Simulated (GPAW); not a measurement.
Crystal: BeCr3.

```
Cr Be
1.0
     3.51121    0.00000    0.00000
     0.00000    3.51121    0.00000
     0.00000    0.00000    3.51121
Cr Be
3 1
Direct
  0.50000 0.50000 0.00000
  0.50000 0.00000 0.50000
  0.00000 0.50000 0.50000
  0.00000 0.00000 0.00000
```

The cell comes from a database or a generator and needn't be the stable form of this composition.

```yaml
Program: GPAW 26.7.0
Task: relaxation of cell and atoms
Functional: PBEsol
Potentials_or_basis: PAW data sets generated in the run's folder for this functional
Cutoff: 800 eV
Basis: pw
k_mesh: 6 × 6 × 6
Occupations: fermi-dirac, width 0.05 eV
Spin: collinear spin, ferromagnetic start
Starting_moments: "[3.0, 3.0, 3.0, 0.0] μB"
Hubbard_terms: Cr d U = 6 eV
```

At the start: pressure 81.6 GPa; volume 10.82 Å³/atom.

Q: Where does the relaxation end?

A: Over 7 steps the energy falls by 1228.1 meV/atom and the volume is 17.98 Å³/atom (+66.1 %); space group Pm-3m (No. 221, to 0.05 Å); moment 14.21 μB per cell.

The path:
| step | energy change (eV) | largest force (eV/Å) | pressure (GPa) | volume (Å³) |
| --- | --- | --- | --- | --- |
| 1 | 0.0000 | 0.0000 | 81.64 | 43.29 |
| 2 | -1.2165 | 0.0000 | 65.48 | 45.92 |
| 3 | -3.4448 | 0.0000 | 32.78 | 53.36 |
| 4 | -4.5921 | 0.0000 | 11.42 | 61.99 |
| 5 | -4.8805 | 0.0000 | 2.78 | 68.65 |
| 6 | -4.9106 | 0.0000 | 0.51 | 71.29 |
| 7 | -4.9125 | 0.0000 | 0.04 | 71.91 |

Final structure:
```
Cr Be
1.0
     4.15851    0.00000    0.00000
     0.00000    4.15851    0.00000
     0.00000    0.00000    4.15851
Cr Be
3 1
Direct
  0.50000 0.50000 0.00000
  0.50000 0.00000 0.50000
  0.00000 0.50000 0.50000
  0.00000 0.00000 0.00000
```

Caveat: each step starts from the last one's moments, so a moment once lost doesn't come back; the real-space grid changes only in steps as the cell moves; the electronic state changed during the relaxation; the volume moved by over 15 % at a fixed basis, so the end points are rough; the U is typed as a test and isn't derived for this compound.

The PBEsol+U cell relaxation behind this (4 atoms in its input) took 9.7 min of wall time on one thread of Arm Neoverse V2. The host was shared with other jobs, which can slow a run.
